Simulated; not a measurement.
The system is AgB2.

```xyz
3
Lattice="3.0000 0.0000 0.0000 -1.5000 2.5981 0.0000 0.0000 0.0000 3.2400" Properties=species:S:1:pos:R:3 pbc="T T T"
Ag    0.0000    0.0000    0.0000
B     1.5000    0.8660    1.6200
B     0.0000    1.7321    1.6200
```

```yaml
Program: an electronic-structure code
Task: relaxation of cell and atoms
Functional: revPBE
Potentials_or_basis: built-in PAW
Cutoff: "420 eV (not typed: the program's choice for these potentials)"
k_mesh: 10 × 10 × 8
Occupations: fermi-dirac, width 0.05 eV
Spin: no spin polarisation
```

At the start: volume 8.42 Å³/atom.

Problem. How do energy, volume and symmetry change on relaxing?

Solution. It ends after 13 steps and the volume is 10.95 Å³/atom (+30.1 %); space group P6/mmm (No. 191, to 0.05 Å).

Step by step:
```
step  energy change (eV)  largest force (eV/Å)  volume (Å³)
   1              0.0000                0.0000        25.25
   2             -0.6989                0.0000        27.48
   3             -1.0636                0.0000        29.33
   4             -1.2523                0.0000        30.71
   5             -1.3464                0.0000        30.85
   6             -1.3748                0.0000        31.78
   7             -1.3755                0.0000        31.99
   8             -1.3755                0.0000        31.99
   9             -1.4360                0.0000        31.99
  10             -1.4513                0.0000        32.52
  11             -1.4538                0.0000        32.82
  12             -1.4538                0.0000        32.85
  13             -1.4549                0.0000        32.85
```

Final structure:
```cif
data_structure
_symmetry_space_group_name_H-M 'P 1'
_symmetry_Int_Tables_number 1
_cell_length_a 3.0335
_cell_length_b 3.0335
_cell_length_c 4.1218
_cell_angle_alpha 90.000
_cell_angle_beta 90.000
_cell_angle_gamma 120.000
_cell_volume 32.85
loop_
_atom_site_label
_atom_site_type_symbol
_atom_site_fract_x
_atom_site_fract_y
_atom_site_fract_z
_atom_site_occupancy
Ag1 Ag 0.00000 0.00000 0.00000 1
B1 B 0.66667 0.33333 0.50000 1
B2 B 0.33333 0.66667 0.50000 1
```

Caveat: the volume moved by over 15 %; the plane-wave basis is chosen anew once the cell has moved, so the energies of steps on either side of that aren't comparable; the PAW data sets come from PBE, with cores solved anew for the run's functional, which leaves a small shift of forces and pressure.

Time and hardware: the revPBE cell relaxation behind this (3 atoms in its input) needed 16 s of wall time on 2 threads of Arm Neoverse V1, with a peak memory of 0.34 GiB. Command: `dft run input.yaml --threads 2 --pin off --max-ram 5632MiB --backend cpu --events-out ev --progress --plain --runs-dir out`. The host was shared, and the program was a development build.
